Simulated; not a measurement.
**VRu: other elements on the same sites**

What happens to the structure of VRu under Ru → Zr? Each swap replaces an element on all its sites; cell and atoms are relaxed again.

Method: DFT r2SCAN, scalar-relativistic, plane waves, PAW.

1 further run of the same task is left out (set aside as unsound or not needed). Runs told in other sessions of the task aren't counted.

## (1) Starting point

Symmetry: Pm-3m, No. 221, cubic system. Conventional cell: a = 2.996 Å, b = 2.996 Å, c = 2.996 Å, α = 90.00°, β = 90.00°, γ = 90.00°. Around V (site symmetry m-3m) lie 8 Ru at 2.59 Å. Ru (site symmetry m-3m) is surrounded by 8 V at 2.59 Å.

As a file:

```cif
data_structure
_symmetry_space_group_name_H-M 'P 1'
_symmetry_Int_Tables_number 1
_cell_length_a 2.9964
_cell_length_b 2.9964
_cell_length_c 2.9964
_cell_angle_alpha 90.000
_cell_angle_beta 90.000
_cell_angle_gamma 90.000
_cell_volume 26.90
loop_
_atom_site_label
_atom_site_type_symbol
_atom_site_fract_x
_atom_site_fract_y
_atom_site_fract_z
_atom_site_occupancy
V1 V 0.50000 0.50000 0.50000 1
Ru1 Ru 0.00000 0.00000 0.00000 1
```

This cell was relaxed beforehand with the same method: volume 13.45 Å³/atom, gap on the mesh none (metal), site moments up to 0.9 μB.

## (2) The substitution Ru → Zr

The start of ZrV: fractional positions of relaxed VRu, cell scaled by 1.066, a guess from tabulated radii. Atoms that may carry a moment start with parallel spins.

## (3) Quick check of gap, pressure and forces (ZrV)

input.yaml

```yaml
crystal:
  lattice:
    - [3.1940147198, 0.0, 0.0]
    - [0.0, 3.1940147198, 0.0]
    - [0.0, 0.0, 3.1940147198]
  atoms:
    - { symbol: V, position: [0.5, 0.5, 0.5], spin: 2.0 }
    - { symbol: Zr, position: [0.0, 0.0, 0.0] }
basis:
  ecutwfc: 500
kpoints:
  mp_grid: { grid: [6, 6, 6] }
hamiltonian:
  xc: r2scan
scf:
  occupations: { method: gaussian, width: 0.1 }
  lower_state_search: "off"
output:
  forces: true
  stress: true
  eigenvalues: true
  populations: true
magnetization:
  spin_polarized: true
```

On the command line:

```
$ dft run input.yaml --threads 1 --pin off --max-ram 2560MiB --backend cpu --events-out ev --progress --plain --runs-dir out
```

Log (excerpt; [...] marks lines left out):

```text
[...]
this state was not tested for a lower state beside it, because the mixer in use, unlike msr1, does not test its closes by its own steps (another_mixer; see scf.mixing.algorithm and scf.lower_state_search)
SCF converged after 19 iterations
Magnetization: 2.4819 μB (13.7409 up, 11.2591 down)
Absolute magnetization: 2.5080 μB (∫|ρ↑−ρ↓|, with the PAW one-centre terms)
Spin contamination: 0.0571 ħ² per cell (⟨S²⟩ above its minimum at these occupations)
Per-site moments (μB) at R_I (Å): [(1.8692419955761896, 1.1410153785558972), (0.16344529599270527, 1.1410153785558972)]
Free energy (F): -7111.654342 eV
[...]
E sigma→0 (E₀):  -7111.648190 eV
Entropy (-TS):   -0.012304 eV (-6.152 meV/atom)
Fermi energy:    16.979508 eV
[...]
--- Forces (eV/Å), atoms counted from 1 ---
  atom   1  V      0.00000000    -0.00000000     0.00000000
  atom   2  Zr    -0.00000000     0.00000000    -0.00000000
[...]
--- Stress (GPa, compression-positive) ---
       22.512611      -0.000000       0.000000
        0.000000      22.512611       0.000000
        0.000000       0.000000      22.512611
  P = ⅓ Tr σ = 22.5126 GPa (225.126 kbar)
--- Band table (eV; the first three rows and the last of 40) ---
  k-point 0 ↑: bands = ["-49.9230", "-32.6319", "-22.6809", "-22.6809", "-22.6809", "-9.7897", "-9.7897", "-9.7897", "10.1288", "13.4192", "13.4192", "16.5645", "16.5645", "16.5645", "20.1715", "20.1715", "22.6698", "22.6698"]
[...]
--- Löwdin populations: 2 sites ---
  site symbol       q [e]    m [muB]
     0      V     12.6098     2.1809
     1     Zr     12.2030     0.2392
  spilling = 0.007488 (of n_electrons = 25.000000)
```

Run time: 9.6 s. Hardware: 1 thread of Arm Neoverse V1, shared host; peak memory 0.37 GiB.

By site:

```
atom  moment in the atom's sphere (μB)  Löwdin electrons
  V1                              1.87             12.61
 Zr2                              0.16             12.20
```

The Löwdin counts miss 0.19 of the 25 electrons, which the atomic orbitals do not span, so they are no charges.

The probe gives pressure 22.5 GPa, largest force 0.00 eV/Å, gap on this mesh none (metal). Stress or forces are large, so a loose relaxation on a coarse mesh comes first.

## (4) Coarse relaxation (ZrV)

input.yaml

```yaml
crystal:
  lattice:
    - [3.1940147198, 0.0, 0.0]
    - [0.0, 3.1940147198, 0.0]
    - [0.0, 0.0, 3.1940147198]
  atoms:
    - { symbol: V, position: [0.5, 0.5, 0.5], spin: 2.06 }
    - { symbol: Zr, position: [0.0, 0.0, 0.0], spin: 0.18 }
basis:
  ecutwfc: 500
kpoints:
  mp_grid: { grid: [6, 6, 6] }
hamiltonian:
  xc: r2scan
scf:
  occupations: { method: gaussian, width: 0.1 }
output:
  forces: true
  stress: true
  eigenvalues: true
  populations: true
magnetization:
  spin_polarized: true
relax:
  adjacent_minimum: "off"
  f_tol: 0.05
  max_steps: 60
  cell: { stress_tol: 0.5 }
```

On the command line:

```
$ dft run input.yaml --threads 1 --pin off --max-ram 2560MiB --backend cpu --events-out ev --progress --plain --runs-dir out
```

Log:

```text
Warning: RAYON_NUM_THREADS=1 ignored (pool sized by the plan → 1); use --threads N
Engine: dft, aarch64-unknown-linux-gnu
Pseudopotentials: kind: paw
Pseudopotential: V, paw, valence charge 13, recommended cutoff 500 eV (meta_gga), V.paw
Pseudopotential: Zr, paw, valence charge 12, recommended cutoff 500 eV (meta_gga), Zr.paw
Functional definition: r2SCAN
  parameter k0 = 0.174
  parameter k1 = 0.065
  parameter a1 = 4.9479
  exchange = r2scan_x(k0 = k0, k1 = k1, a1 = a1)
  correlation = r2scan_c
Crystal: 2 atoms, lattice volume = 32.584 Å³
Basis set: ecut = 500 eV, 799 PW (Γ), exchange–correlation on 96×96×96 points (64 copies of the dense FFT grid, shifted against one another)
Bands: 18, of which v1, the nominal top of the filled ones, is band 13 counted from 1 (12 counted from 0)
Symmetry: 48 space group operations
Space group: Pm-3m (ITA 221), of the structure as read, at distance tolerance 3.2e-5 Å
Magnetic group: BNS 221.92 (UNI 1594), of the structure as read, at distance tolerance 3.2e-5 Å
k-points: 20 of 216
Non-local potential: V, projectors of the file, l = 0: 3, l = 1: 2, l = 2: 3, l = 3: 1
Non-local potential: Zr, projectors of the file, l = 0: 3, l = 1: 2, l = 2: 2, l = 3: 2
PAW form: soft (Blöchl's): semilocal exchange-correlation on the pseudo side does not see the compensation charge
PAW frozen core: V, regenerated for the run's functional (the file was generated under x = pbe(κ = 0.804, μ = 0.2195149727645171), c = pbe(β = 0.06672455060314922))
PAW frozen core: Zr, regenerated for the run's functional (the file was generated under x = pbe(κ = 0.804, μ = 0.2195149727645171), c = pbe(β = 0.06672455060314922))
PAW one-centre angular grid: V, 590 points (default); XC on 160 Gauss nodes
PAW one-centre angular grid: Zr, 590 points (default); XC on 160 Gauss nodes
Initial density: superposition of atomic densities (chi_scale 0.1, normalization cell)
Starting moments: Σ|m| = 2.24 μB on 2 of 2 sites
Initial wavefunctions: pseudopotential atomic-orbital guess
Functional: x = r2scan, c = r2scan; τ floored in thin density (d = 2e-4 eV/Å³)
SCF iter   1: F=—  HF=-7111.366969 eV  |F-HF|=—  |Δ(HF+E_count)|=         —  Δρ=4.94e-2 (↑4.94e-2 ↓1.59e-2)  dr2=1.05e0  dr2_τ=1.14e-2  dr2_m=1.57e-1  M=2.080 μB ∫|m|=2.084 μB  β_m=1.00  ethr=3.10e-3  ⟨swp⟩=4.0  Hψ=2851  notcnv=0
Mixer restart at iter 1: flushing history
preconditioner: auto → none  [metal: Δε(μ)=0.049 eV  Ē_g=5.140 eV  σ=0.100 eV  W_gap=0.26  n_scr=6 (ndim 8)  ℏωp=19.5 eV  f_vac=0.000  D(μ)=1.27/eV (n_scr^D=6)  sad-step TF]
SCF iter   2: F=—  HF=-7111.320425 eV  |F-HF|=—  |Δ(HF+E_count)|=   4.65e-2  Δρ=1.73e-2 (↑1.63e-2 ↓1.73e-2)  dr2=3.37e-1  dr2_τ=1.72e-3  dr2_m=8.00e-3  M=2.149 μB ∫|m|=2.164 μB  β_m=1.00  ethr=3.10e-3  ⟨swp⟩=2.9  Hψ=1672  notcnv=0  defer=31  κ⁻¹=1.0e0(r=1)
SCF iter   3: F=—  HF=-7111.355389 eV  |F-HF|=—  |Δ(HF+E_count)|=   3.50e-2  Δρ=9.68e-3 (↑9.68e-3 ↓7.37e-3)  dr2=6.85e-2  dr2_τ=1.30e-3  dr2_m=3.64e-3  M=2.236 μB ∫|m|=2.256 μB  β_m=1.00  ethr=1.35e-3  ⟨swp⟩=2.7  Hψ=1295  notcnv=0  defer=31  κ⁻¹=1.3e-1(r=2)
SCF iter   4: F=—  HF=-7111.508199 eV  |F-HF|=—  |Δ(HF+E_count)|=         —  Δρ=6.47e-3 (↑6.47e-3 ↓3.70e-3)  dr2=1.45e-2  dr2_τ=4.07e-4  dr2_m=1.93e-3  M=2.336 μB ∫|m|=2.356 μB  β_m=1.00  ethr=2.74e-4  ⟨swp⟩=2.4  Hψ=1366  notcnv=0  defer=30
Mixer restart at iter 4: flushing history
SCF iter   5: F=—  HF=-7111.571065 eV  |F-HF|=—  |Δ(HF+E_count)|=   6.29e-2  Δρ=5.32e-3 (↑5.32e-3 ↓2.84e-3)  dr2=7.78e-3  dr2_τ=2.65e-4  dr2_m=1.68e-3  M=2.410 μB ∫|m|=2.431 μB  β_m=1.00  ethr=5.80e-5  ⟨swp⟩=2.2  Hψ=1144  notcnv=0  defer=30  κ⁻¹=1.0e0(r=1)
SCF iter   6: F=—  HF=-7111.643256 eV  |F-HF|=—  |Δ(HF+E_count)|=   7.22e-2  Δρ=2.14e-3 (↑1.42e-3 ↓2.14e-3)  dr2=8.31e-4  dr2_τ=3.50e-5  dr2_m=4.78e-4  M=2.493 μB ∫|m|=2.520 μB  β_m=1.00  ethr=3.11e-5  ⟨swp⟩=2.0  Hψ=1370  notcnv=0  defer=30  κ⁻¹=6.8e-2(r=2)
SCF iter   7: F=—  HF=-7111.647025 eV  |F-HF|=—  |Δ(HF+E_count)|=   3.77e-3  Δρ=1.24e-3 (↑9.81e-4 ↓1.24e-3)  dr2=7.02e-4  dr2_τ=1.22e-5  dr2_m=1.59e-5  M=2.480 μB ∫|m|=2.507 μB  β_m=1.00  ethr=3.32e-6  ⟨swp⟩=2.5  Hψ=1174  notcnv=0  defer=30  κ⁻¹=1.2e-2(r=3)
SCF iter   8: F=—  HF=-7111.654310 eV  |F-HF|=—  |Δ(HF+E_count)|=   7.29e-3  Δρ=4.50e-4 (↑4.50e-4 ↓3.86e-4)  dr2=8.79e-5  dr2_τ=2.51e-6  dr2_m=2.46e-5  M=2.479 μB ∫|m|=2.506 μB  β_m=1.00  ethr=2.81e-6  ⟨swp⟩=2.0  Hψ=1344  notcnv=0  defer=32  κ⁻¹=1.5e-3(r=4)
SCF iter   9: F=—  HF=-7111.654325 eV  |F-HF|=—  |Δ(HF+E_count)|=   1.45e-5  Δρ=1.60e-4 (↑1.60e-4 ↓1.49e-4)  dr2=1.14e-5  dr2_τ=4.41e-7  dr2_m=1.18e-6  M=2.477 μB ∫|m|=2.503 μB  β_m=1.00  ethr=3.51e-7  ⟨swp⟩=2.5  Hψ=1057  notcnv=0  defer=32  κ⁻¹=3.5e-4(r=5)
SCF iter  10: F=—  HF=-7111.654319 eV  |F-HF|=—  |Δ(HF+E_count)|=   5.63e-6  Δρ=1.20e-4 (↑1.20e-4 ↓4.48e-5)  dr2=4.37e-6  dr2_τ=9.36e-8  dr2_m=1.11e-6  M=2.480 μB ∫|m|=2.506 μB  β_m=1.00  ethr=4.58e-8  ⟨swp⟩=2.0  Hψ=1223  notcnv=0  defer=30  κ⁻¹=1.3e-4(r=6)
SCF iter  11: F=—  HF=-7111.654341 eV  |F-HF|=—  |Δ(HF+E_count)|=   2.21e-5  Δρ=2.25e-5 (↑2.25e-5 ↓1.97e-5)  dr2=1.36e-7  dr2_τ=6.26e-9  dr2_m=5.01e-8  M=2.482 μB ∫|m|=2.508 μB  β_m=1.00  ethr=1.75e-8  ⟨swp⟩=2.0  Hψ=1223  notcnv=0  defer=32  κ⁻¹=2.1e-5(r=7)
SCF iter  12: F=—  HF=-7111.654342 eV  |F-HF|=—  |Δ(HF+E_count)|=   7.02e-7  Δρ=1.61e-5 (↑1.61e-5 ↓1.01e-5)  dr2=3.77e-8  dr2_τ=2.64e-9  dr2_m=3.73e-8  M=2.482 μB ∫|m|=2.508 μB  β_m=1.00  ethr=5.45e-10  ⟨swp⟩=2.0  Hψ=1226  notcnv=0  defer=32  κ⁻¹=1.6e-6(r=8)
SCF iter  13: F=—  HF=-7111.654342 eV  |F-HF|=—  |Δ(HF+E_count)|=   1.08e-8  Δρ=4.25e-6 (↑4.25e-6 ↓3.60e-6)  dr2=6.49e-9  dr2_τ=4.61e-10  dr2_m=1.10e-9  M=2.482 μB ∫|m|=2.508 μB  β_m=1.00  ethr=1.51e-10  ⟨swp⟩=2.0  Hψ=1224  notcnv=0  defer=32  κ⁻¹=2.0e-7(r=8)
SCF iter  14: F=-7111.654342 eV  HF=-7111.654342 eV  |F-HF|=8.72e-9  |Δ(HF+E_count)|=   3.03e-8  Δρ=4.56e-6 (↑4.56e-6 ↓3.35e-6)  dr2=1.13e-9  dr2_τ=2.20e-10  dr2_m=4.25e-9  M=2.482 μB ∫|m|=2.508 μB  ethr=2.59e-11  ⟨swp⟩=3.5  Hψ=2505  notcnv=0
SCF 1 converged in 14 iterations: F = -7111.654342 eV  dr2 = 1.13e-9
relax step   1: F+E_penalty+E_count = -7111.65434190 eV  Δ(F+E_penalty+E_count) = +0.000e0 eV  max|allowed force component| = 1.282e-29 eV/Å  Δτ_max = 0.0000 Å  P = +22.514 GPa  Ω = 32.584 Å³  (14 SCF iters, dr2 threshold 1.00e-7 eV, accepted)
[... 22 lines left out ...]
relax step   2: F+E_penalty+E_count = -7112.03465464 eV  Δ(F+E_penalty+E_count) = -3.803e-1 eV  max|allowed force component| = 4.470e-30 eV/Å  Δτ_max = 0.0000 Å  P = +3.396 GPa  Ω = 37.586 Å³  energy of the carried Pulay correction = -2.843e-3 eV  (12 SCF iters, dr2 threshold 2.00e-7 eV, accepted)
[... 17 lines left out ...]
relax step   3: F+E_penalty+E_count = -7112.04660086 eV  Δ(F+E_penalty+E_count) = -1.195e-2 eV  max|allowed force component| = 4.996e-29 eV/Å  Δτ_max = 0.0000 Å  P = +0.466 GPa  Ω = 38.638 Å³  energy of the carried Pulay correction = -3.391e-3 eV  (12 SCF iters, dr2 threshold 2.00e-7 eV, accepted)
[... 18 lines left out ...]
relax step   4: F+E_penalty+E_count = -7112.05141113 eV  Δ(F+E_penalty+E_count) = -4.810e-3 eV  max|allowed force component| = 4.234e-29 eV/Å  Δτ_max = 0.0000 Å  P = +0.528 GPa  Ω = 38.638 Å³  stress off target by 5.28e-1 GPa  SCF on the basis re-selected at this cell (its energy is not comparable with the rows above)  (13 SCF iters)
[... 18 lines left out ...]
relax step   5: F+E_penalty+E_count = -7112.05162882 eV  Δ(F+E_penalty+E_count) = -2.177e-4 eV  max|allowed force component| = 4.404e-30 eV/Å  Δτ_max = 0.0000 Å  P = +0.021 GPa  Ω = 38.834 Å³  energy of the carried Pulay correction = -1.173e-4 eV  (11 SCF iters, dr2 threshold 2.00e-7 eV, accepted)
[... 11 lines left out ...]
relax step   6: F+E_penalty+E_count = -7112.05176493 eV  Δ(F+E_penalty+E_count) = -1.361e-4 eV  max|allowed force component| = 8.053e-30 eV/Å  Δτ_max = 0.0000 Å  P = +0.023 GPa  Ω = 38.834 Å³  stress off target by 2.27e-2 GPa  SCF on the basis re-selected at this cell (its energy is not comparable with the rows above)  (8 SCF iters)
basis re-selected at this cell: Δ(F+E_penalty+E_count) = -1.361e-4 eV, ΔP = +0.001 GPa vs the last step (what re-selecting the basis moved, of the pressure what is left beyond the Pulay correction that the steps carried, after the strain that the cell walked since its last selection, with what the two solves' SCF thresholds leave and, on support functions, any second-order correction that the steps lacked; it is no measure of the basis error at this ecutwfc). This SCF's stress stands 2.27e-2 GPa from its target on what of the cell is left free (relax.cell.stress_tol is 5.00e-1 GPa) and its largest allowed force component is 8.05e-30 eV/Å (relax.f_tol is 5.00e-2 eV/Å): within both
SCF converged after 8 iterations
Stability not checked: this state was not tested for a lower state beside it, because the mixer in use, unlike msr1, does not test its closes by its own steps (another_mixer; see scf.mixing.algorithm and scf.lower_state_search)
Magnetization: 2.8803 μB (13.9402 up, 11.0598 down)
Absolute magnetization: 2.9964 μB (∫|ρ↑−ρ↓|, with the PAW one-centre terms)
Spin contamination: 0.1060 ħ² per cell (⟨S²⟩ above its minimum at these occupations)
Per-site moments (μB) at R_I (Å): [(2.291586345310893, 1.2097404841126738), (0.12591748707831485, 1.2097404841126738)]
Free energy (F): -7112.051765 eV
Harris-Foulkes:  -7112.051765 eV  (|F-HF|=1.91e-11)
Internal energy: -7112.044755 eV  (E = F + TS)
E sigma→0 (E₀):  -7112.048260 eV
Entropy (-TS):   -0.007010 eV (-3.505 meV/atom)
Fermi energy:    13.957789 eV
--- Per-component energies (eV) ---
  E_band       = -296.315201
  E_kinetic    = 666.085678
  E_local      = -1696.608210  (includes V_loc(G=0)·N_el)
  E_nonlocal   = 37.448791
  E_hartree    = 677.118251
  E_xc         = -281.015473
  E_vxc        = -393.714575  (∫ρ·V_xc dr)
  E_paw        = -4094.547622  (= ΣΔE_a)
  E_vpaw       = -288.690494  (= ΣTr[D̂ρ^β])
  E_aug_tail   = 0.000204  (compensation charges beyond the density's cutoff)
  E_vtau       = 24.926728  (kinetic-family band-sum trace: ∫τ·v_τ [+ j·A + Jᵃ·Aᵃ] dr)
  E_ewald      = -2420.095852
  E_core_change = -0.430523  (= ΣΔE_core)
  E_smearing   = -0.007010  (= −TS)
  E_closure    = 0.000000  (closes the sum)
  Σ components = -7112.051765   (vs F -7112.051765, Δ=0.00e0)
--- Forces (eV/Å), atoms counted from 1 ---
  atom   1  V      0.00000000     0.00000000    -0.00000000
  atom   2  Zr    -0.00000000    -0.00000000     0.00000000
  max |Σ_I F_I| component: 1.54e-29 eV/Å
--- Stress (GPa, compression-positive) ---
        0.022703      -0.000000      -0.000000
       -0.000000       0.022703      -0.000000
       -0.000000      -0.000000       0.022703
  P = ⅓ Tr σ = 0.0227 GPa (0.227 kbar)
--- Band table (eV; the first three rows and the last of 40) ---
  k-point 0 ↑: bands = ["-53.3189", "-36.2205", "-26.0622", "-26.0622", "-26.0622", "-13.4146", "-13.4146", "-13.4146", "7.2750", "11.1737", "11.1737", "13.3080", "13.3080", "13.3080", "16.6096", "16.6096", "18.4798", "18.4798"]
  k-point 1 ↑: bands = ["-53.3181", "-36.2146", "-26.0720", "-26.0606", "-26.0606", "-13.5066", "-13.4096", "-13.4096", "7.7778", "11.4372", "11.4503", "13.2674", "13.2674", "13.4226", "16.1375", "16.7103", "17.2458", "17.2458"]
  k-point 2 ↑: bands = ["-53.3164", "-36.2029", "-26.0916", "-26.0573", "-26.0573", "-13.6861", "-13.3996", "-13.3996", "9.1096", "11.6850", "12.2444", "13.2303", "13.2303", "13.6801", "14.9569", "15.8236", "15.8236", "16.4269"]
  k-point 19 ↓: bands = ["-50.6950", "-36.0539", "-23.4404", "-23.4404", "-23.4404", "-13.6104", "-13.6104", "-13.6104", "12.8252", "12.8252", "12.8252", "14.9432", "14.9432", "14.9432", "17.2019", "17.2019", "19.2869", "19.2869"]
--- Relaxed structure (4 steps of the walk, 4 accepted, 2 SCFs on fresh bases) ---
  F+E_penalty+E_count = -7112.05176493 eV   max|allowed force component| = 8.053e-30 eV/Å   (the final SCF, on the basis selected at the relaxed cell)
  cell:  # Å, volume = 38.8341 Å³
    - [3.386395123161408, -2.6160548411259955e-33, 1.765435782354966e-33]
    - [-1.9740781929969167e-33, 3.386395123161408, -1.3240768367662246e-34]
    - [2.0543252740130515e-33, 6.018531076210112e-35, 3.386395123161408]
  atoms:
    - { symbol: V, position: [0.5, 0.5, 0.5] }
    - { symbol: Zr, position: [6.281051283100575e-35, -1.25621025665202e-36, -5.0248410264789755e-36] }
--- Löwdin populations: 2 sites ---
  site symbol       q [e]    m [muB]
     0      V     12.6020     2.6262
     1     Zr     12.1251     0.1625
  spilling = 0.010918 (of n_electrons = 25.000000)
```

It took 40 s on 1 thread of Arm Neoverse V1, shared host; peak memory 0.41 GiB.

Step by step:

```
step  E - E(step 1) (eV/cell)  largest force component (eV/Å)  pressure (GPa)  volume (Å³)
   1                   0.0000                          0.0000           22.51        32.58
   2                  -0.3803                          0.0000            3.40        37.59
   3                  -0.3923                          0.0000            0.47        38.64
   4                  -0.3971                          0.0000            0.53        38.64
   5                  -0.3973                          0.0000            0.02        38.83
   6                  -0.3974                          0.0000            0.02        38.83
```

Step 1 is the start. Steps 4, 6 each repeat the geometry before them on a plane-wave basis chosen anew, so the energy can jump there without any move.

|  | before | after | change |
| --- | --- | --- | --- |
| a (Å) | 3.194 | 3.386 | +6.0 % |
| b (Å) | 3.194 | 3.386 | +6.0 % |
| c (Å) | 3.194 | 3.386 | +6.0 % |
| volume (Å³/atom) | 16.29 | 19.42 | +19.2 % |
| shortest distance (Å) | 2.766 | 2.933 | +6.0 % |
| space group (0.01 Å) | Pm-3m | Pm-3m | same |

Forces and stress were held to the start's 48 operations: a distortion of lower symmetry was not tested.

By site:

```
atom  moment in the atom's sphere (μB)  Löwdin electrons
  V1                              2.29             12.60
 Zr2                              0.13             12.12
```

The Löwdin counts miss 0.27 of the 25 electrons, which the atomic orbitals do not span, so they are no charges.

(Continued in part 2 of 2.)
